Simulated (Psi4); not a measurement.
# H2 (hydrogen): B3LYP/6-31G(d) (spherical functions)

Aim: the vertical electron affinity of H2 (hydrogen) at B3LYP/6-31G* (spherical functions), from 2 runs. 

Program for the calculation: Psi4 1.11.

1 further run of the same task is left out (set aside as unsound or not needed).

**Experimental background.**

H₂ is two protons held by a single σ bond made of one electron pair, and its light nuclei make zero-point motion and isotopic mass matter in almost every measured energy. Coulomb explosion imaging of a supersonic jet gives an equilibrium distance of 1.34 a.u., from a Morse fit to the measured potential [9]. This is unusually short against the accepted value of about 1.4 a.u. and is a poor test of a calculated bond length.

The strength of the bond has been measured very precisely in D₂. Laser spectroscopy of a supersonic beam gives an adiabatic ionization energy of 124745.39374 ± 0.00003 cm⁻¹ between rovibrational ground levels, and a thermochemical cycle then gives D₀ = 36748.36228 ± 0.00003 cm⁻¹ for the centroid of the N = 0 level [5]. The static well depth of D₂ is greater than D₀ by the zero-point energy, roughly 0.19 eV. The static adiabatic ionization energy lies above the measured one by roughly 0.09 eV, because the ion is more weakly bound and has less zero-point energy.

Rotation of H₂ appears in the Raman spectrum of para-enriched gas at about 3 bar and room temperature, with lines at 355 (J = 0→2), 586 (1→3), 812 (2→4) and 1032 cm⁻¹ (3→5) [6]. High in the ground-state well, the v = 11 levels of H₂ with J = 1, 3, 4 and 5 lie at 32937.7554 ± 0.0016, 33186.4791 ± 0.0016, 33380.1025 ± 0.0033 and 33615.5371 ± 0.0018 cm⁻¹ above v = 0, J = 0; they were extracted from two-photon EF–X transitions using known EF level energies [7]. They test the anharmonic part of the potential, not a harmonic frequency.

Electronic excitation weakens the bond. In VUV absorption of D₂, the B state has its v = 0 and v = 1 levels (J = 0) at 90633.47 and 91575.79 cm⁻¹ above the ground level, each ± 0.03 cm⁻¹ [4], a much smaller vibrational spacing than in the ground state. The C ¹Πᵤ⁻ level with v = 0, J = 1 lies at 99424.672 ± 0.006 cm⁻¹, an earlier laser value quoted in [4]. The Q(1) line of the D–X (0,0) band of D₂ is at 113162.66 ± 0.06 cm⁻¹ [8].

Electron energy loss shows broader envelopes. Fits averaged over beam energies of 14–25 keV put the main excitation peak at 12.67 ± 0.02 eV in H₂ and 12.80 ± 0.04 eV in D₂, for gas at about 30 K [2]. A fit with three excitation peaks at 18.6 keV, on gas with 96 % D₂, gives 11.793 ± 0.020, 12.730 ± 0.005 and 14.875 ± 0.011 eV [3]. The two D₂ values near 12.8 eV are not the same quantity: the first is the only excitation peak in its fit, the second is one of three.

The closed shell interacts only weakly with rare gases. At room temperature, the second virial coefficient of the deuteron shielding of dilute D₂, after subtraction of an estimated bulk susceptibility term, is −0.55 ± 0.20 in He, 0.27 ± 0.09 in Ne and −3.78 ± 0.62 ppm mL/mol in Ar [1]. The Ne value is a small difference of two large terms and is opposite in sign to the calculated −0.38 ppm mL/mol, so its sign is not secure.

Sources

[1] "Weak intermolecular interactions in gas-phase NMR" (2011, arXiv:1107.5261)
[2] "Electron scattering on hydrogen and deuterium molecules at 14-25 keV by the "Troitsk nu-mass" experiment" (2016, arXiv:1603.04243)
[3] "Precision measurement of the electron energy-loss function in tritium and deuterium gas for the KATRIN experiment" (2021, arXiv:2105.06930)
[4] "VUV Fourier-transform absorption study of the Lyman and Werner bands in D2" (2012, arXiv:1204.3024)
[5] "Improved Ionization and Dissociation Energies of the Deuterium Molecule" (2022, arXiv:2202.00532)
[6] "Reconversion of Parahydrogen Gas in Surfactant-Coated Glass NMR Tubes" (2023, doi:10.3390/molecules28052329)
[7] "Precision measurements and test of molecular theory in highly excited vibrational states of H2 (v = 11)" (2016, doi:10.1007/s00340-016-6570-1)
[8] "VUV Spectroscopic Study of the D^1\Pi State of Molecular Deuterium" (2013, arXiv:1301.0415)
[9] "Determination of the He-He, Ne-Ne, Ar-Ar, and H$_{2}$ interaction potential by wave function imaging" (2018, arXiv:1802.02787)

This is context; the session makes no direct comparison.

## (1) Starting point

The species is H2 (2 atoms), meant as a singlet with charge 0. As SMILES, `[H][H]`. Geometry: relaxed at PBE0-D4/def2-TZVP.

Bond lengths: H1–H2 0.746 Å.

## (2) Energy and gradient at B3LYP/6-31G(d) (spherical functions)

The input, input.json:

```json
{
 "schema_name": "qcschema_input",
 "schema_version": 1,
 "molecule": {
  "schema_name": "qcschema_molecule",
  "schema_version": 2,
  "symbols": ["H", "H"],
  "geometry": [0.60338955, -0.18746083, 0.31274967, -0.60338955, 0.18746083, -0.31274967],
  "molecular_charge": 0,
  "molecular_multiplicity": 1,
  "fix_symmetry": "c1",
  "fix_com": true,
  "fix_orientation": true
 },
 "driver": "gradient",
 "model": {
  "method": "b3lyp",
  "basis": "6-31G*"
 },
 "keywords": {
  "puream": true,
  "e_convergence": 1e-09,
  "d_convergence": 1e-08,
  "scf_type": "pk",
  "dft_radial_points": 99,
  "dft_spherical_points": 590
 }
}
```

On the command line:

```console
psi4 --qcschema input.json -n 1 --memory 1600MB
```

stdout:

```text
[...]
  Running in c1 symmetry.
[...]
  Nuclear repulsion =    0.709214244738328
[...]
  Multiplicity = 1
[...]
  Nalpha       = 1
  Nbeta        = 1
[...]
    Number of basis functions: 4
[...]
   @RKS iter   1:    -1.17292690063446   -2.18163e-01   1.36470e-02 ADIIS/DIIS
[...]
   @RKS iter   5:    -1.17547485198908   -2.44249e-15   1.17242e-12 DIIS
[...]
    Orbital Energies [Eh]
    ---------------------
    Doubly Occupied:
       1A     -0.433286
    Virtual:
       2A      0.099114     3A      0.582820     4A      1.103225
    Final Occupation by Irrep:
              A
    DOCC [     1 ]
    NA   [     1 ]
    NB   [     1 ]
  @RKS Final Energy:    -1.17547485198908
   => Energetics <=
    Nuclear Repulsion Energy =              0.7092142447383281
    One-Electron Energy =                  -2.4890770030231981
    Two-Electron Energy =                   1.1760763116615562
    DFT Exchange-Correlation Energy =      -0.5716884053657643
    Empirical Dispersion Energy =           0.0000000000000000
    VV10 Nonlocal Energy =                  0.0000000000000000
    Total Energy =                         -1.1754748519890781
[...]
 Multipole Moments:
 ------------------------------------------------------------------------------------
     Multipole            Electronic (a.u.)      Nuclear  (a.u.)        Total (a.u.)
 ------------------------------------------------------------------------------------
 L = 1.  Multiply by 2.5417464519 to convert [e a0] to [Debye]
 Dipole X            :         -0.0000000            0.0000000           -0.0000000
 Dipole Y            :          0.0000000            0.0000000            0.0000000
 Dipole Z            :         -0.0000000            0.0000000           -0.0000000
 Magnitude           :                                                    0.0000000
[...]
  -Total Gradient:
     Atom            X                  Y                   Z
    ------   -----------------  -----------------  -----------------
       1        0.002031228880    -0.000631061396     0.001052829241
       2       -0.002031228880     0.000631061396    -0.001052829241
[...]
```

The result, in JSON:

```text
{
 "driver": "gradient",
 "model": {
  "method": "b3lyp",
  "basis": "6-31G*"
 },
 "success": true,
 "return_result": [0.0020312288804737455, -0.0006310613961636249, 0.0010528292411804974, -0.0020312288804734124, 0.0006310613961638539, -0.001052829241180192],
 "properties": {
  "calcinfo_nbasis": 4,
  "calcinfo_nmo": 4,
  "calcinfo_nalpha": 1,
  "calcinfo_nbeta": 1,
  "calcinfo_natom": 2,
  "nuclear_repulsion_energy": 0.7092142447383281,
  "return_energy": -1.175474851989078,
  "return_gradient": [0.0020312288804737455, -0.0006310613961636249, 0.0010528292411804974, -0.0020312288804734124, 0.0006310613961638539, -0.001052829241180192],
  "scf_one_electron_energy": -2.489077003023198,
  "scf_two_electron_energy": 1.1760763116615562,
  "scf_xc_energy": -0.5716884053657643,
  "scf_dipole_moment": [-2.3037127760972e-15, 7.147060721024445e-16, -1.1518563880486e-15],
  "scf_total_energy": -1.175474851989078,
  "scf_total_gradient": [0.0020312288804737455, -0.0006310613961636249, 0.0010528292411804974, -0.0020312288804734124, 0.0006310613961638539, -0.001052829241180192],
  "scf_iterations": 5
 }
}
```

It took 1.9 s on 1 thread of Intel Xeon 6975P-C (Granite Rapids), shared host; peak memory 0.21 GiB.

## (3) The doublet anion: the energy at UB3LYP/6-31G(d) (spherical functions)

The input, calc.dat:

```
memory 1600 MB

molecule {
  -1 2
  H
  H 1 r2

  r2 = 0.746146
  units angstrom
  symmetry c1
  no_reorient
  no_com
}

set reference uks
set puream true
set e_convergence 1e-09
set d_convergence 1e-08
set scf_type pk
set dft_radial_points 99
set dft_spherical_points 590
set maxiter 200

E, wfn = energy('b3lyp/6-31G*', return_wfn=True)
oeprop(wfn, 'WIBERG_LOWDIN_INDICES', 'QUADRUPOLE', 'DIPOLE', title='B3LYP')
```

On the command line:

```console
psi4 -i calc.dat -o calc.out -n 1
```

calc.out:

```text
[...]
  Running in c1 symmetry.
[...]
  Nuclear repulsion =    0.709214028715560
[...]
  Multiplicity = 2
[...]
  Nalpha       = 2
  Nbeta        = 1
[...]
    Number of basis functions: 4
[...]
   @UKS iter   1:    -0.93532134109784    1.94428e-02   4.80972e-02 DIIS/ADIIS
[...]
   @UKS iter   7:    -0.96422091316802   -5.44009e-15   5.52477e-11 DIIS
[...]
   @S^2 Observed:                7.500330514E-01
[...]
    Orbital Energies [Eh]
    ---------------------
    Alpha Occupied:
       1A     -0.071711     2A      0.331228
    Alpha Virtual:
       3A      0.911127     4A      1.458955
    Beta Occupied:
       1A     -0.034424
    Beta Virtual:
[...]
  @UKS Final Energy:    -0.96422091316802
   => Energetics <=
    Nuclear Repulsion Energy =              0.7092140287155598
    One-Electron Energy =                  -3.0049900085743122
    Two-Electron Energy =                   2.1175286545652345
    DFT Exchange-Correlation Energy =      -0.7859735878744998
    Empirical Dispersion Energy =           0.0000000000000000
    VV10 Nonlocal Energy =                  0.0000000000000000
    Total Energy =                         -0.9642209131680175
[...]
 Multipole Moments:
 ------------------------------------------------------------------------------------
     Multipole            Electronic (a.u.)      Nuclear  (a.u.)        Total (a.u.)
 ------------------------------------------------------------------------------------
 L = 1.  Multiply by 2.5417464519 to convert [e a0] to [Debye]
 Dipole X            :          0.0000000            0.0000000            0.0000000
 Dipole Y            :          0.0000000            0.0000000            0.0000000
 Dipole Z            :         -0.0000000            0.0000000           -0.0000000
 Magnitude           :                                                    0.0000000
 L = 2.  Multiply by 1.3450342976 to convert [e a0^2] to [Debye ang]
 Quadrupole XX       :         -3.0705857            0.0000000           -3.0705857
 Quadrupole XY       :          0.0000000            0.0000000            0.0000000
[...]
```

It took 2.1 s on 1 thread of Intel Xeon 6975P-C (Granite Rapids), shared host; peak memory 0.21 GiB.

## (4) Results

At B3LYP/6-31G* (spherical functions):

| quantity | value |
| --- | --- |
| singlet H2: total energy | -1.17547 Eh |
| singlet H2: dipole moment | 0.00 D |
| singlet H2: HOMO energy | -11.79 eV |
| singlet H2: LUMO energy | 2.70 eV |
| singlet H2: HOMO–LUMO gap | 14.49 eV |
| singlet H2: largest force on an atom | 0.122 eV/Å |
| doublet anion: total energy | -0.96422 Eh |
| doublet anion: HOMO energy (highest over α and β) | 9.01 eV |
| doublet anion: LUMO energy (lowest over α and β) | 12.35 eV |
| doublet anion: ⟨S²⟩ | 0.750 |
| vertical electron affinity (to the doublet anion) | -5.749 eV |

What this shows: The anion lies 5.75 eV (555 kJ/mol) above the neutral: the electron isn't bound at this level, and such a value depends on the basis. Without diffuse functions anions come out too high. The HOMO (doublet anion) lies at positive energy, 9.01 eV; only total energies tell whether the electron is bound.
